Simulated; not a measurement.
# K2Lu3: from a guess to a relaxed structure

Aim: relax a trial structure of K2Lu3 and see where it ends.

Computed with an electronic-structure code (DFT PBE, scalar-relativistic, plane waves, PAW, unless a step's input says otherwise).

## Step 1: Starting point

Symmetry: Pm-3m, No. 221, cubic system. Conventional cell: a = 5.237 Å, b = 5.237 Å, c = 5.237 Å, α = 90.00°, β = 90.00°, γ = 90.00°. K (site symmetry m-3m) has 12 Lu at 3.70 Å as nearest neighbours. Around K (site symmetry m-3m) lie 6 Lu at 2.62 Å. Lu (site symmetry 4/mmm) has 2 K at 2.62 Å as nearest neighbours.

Coordinates:

```xyz
5
Lattice="5.2369 0.0000 0.0000 0.0000 5.2369 0.0000 0.0000 0.0000 5.2369" Properties=species:S:1:pos:R:3 pbc="T T T"
K     2.6185    2.6185    2.6185
K     0.0000    0.0000    0.0000
Lu    2.6185    0.0000    0.0000
Lu    0.0000    2.6185    0.0000
Lu    0.0000    0.0000    2.6185
```

The cell is invented: species swapped into a database cell of Tl2F3 (Pm-3m, No. 221), with K on the Tl sites and Lu on the F sites. Its size is a rough estimate.

## Step 2: Probe: one point on a coarse mesh

Input file input.yaml:

```yaml
crystal:
  lattice:
    - [5.2369091, 0.0, 0.0]
    - [0.0, 5.2369091, 0.0]
    - [0.0, 0.0, 5.2369091]
  atoms:
    - { symbol: K, position: [0.5, 0.5, 0.5] }
    - { symbol: K, position: [0.0, 0.0, 0.0] }
    - { symbol: Lu, position: [0.5, 0.0, 0.0] }
    - { symbol: Lu, position: [0.0, 0.5, 0.0] }
    - { symbol: Lu, position: [0.0, 0.0, 0.5] }
basis:
  ecutwfc: 420
kpoints:
  mp_grid: { grid: [4, 4, 4] }
hamiltonian:
  xc: pbe
scf:
  occupations: { method: gaussian, width: 0.1 }
  lower_state_search: "off"
output:
  forces: true
  stress: true
  eigenvalues: true
```

Run with:

```
$ dft run input.yaml --threads 1 --pin off --max-ram 2048MiB --backend cpu --events-out ev --progress --plain --runs-dir out
```

Output (excerpt; [...] marks lines left out):

```text
[...]
SCF converged after 10 iterations
Free energy (F): -47265.108457 eV
[...]
E sigma→0 (E₀):  -47265.097270 eV
Entropy (-TS):   -0.022373 eV (-4.475 meV/atom)
Fermi energy:    10.848021 eV
[...]
--- Forces (eV/Å), atoms counted from 1 ---
  atom   1  K      0.00000000    -0.00000000     0.00000000
  atom   2  K     -0.00000000     0.00000000     0.00000000
  atom   3  Lu     0.00000000    -0.00000000    -0.00000000
  atom   4  Lu     0.00000000     0.00000000     0.00000000
  atom   5  Lu     0.00000000     0.00000000     0.00000000
[...]
--- Stress (GPa, compression-positive) ---
        7.563152      -0.000000       0.000000
       -0.000000       7.563152       0.000000
        0.000000       0.000000       7.563152
  P = ⅓ Tr σ = 7.5632 GPa (75.632 kbar)
--- Band table (eV; the first three rows and the last of 10) ---
[...]
```

Wall time 5.9 s (1 thread of Arm Neoverse V2, shared host); peak memory 0.39 GiB.

Read-out: pressure 7.6 GPa, largest force 0.00 eV/Å, gap on this mesh none (metal). A cheap, loose relaxation comes first.

(Continued in part 2 of 3.)
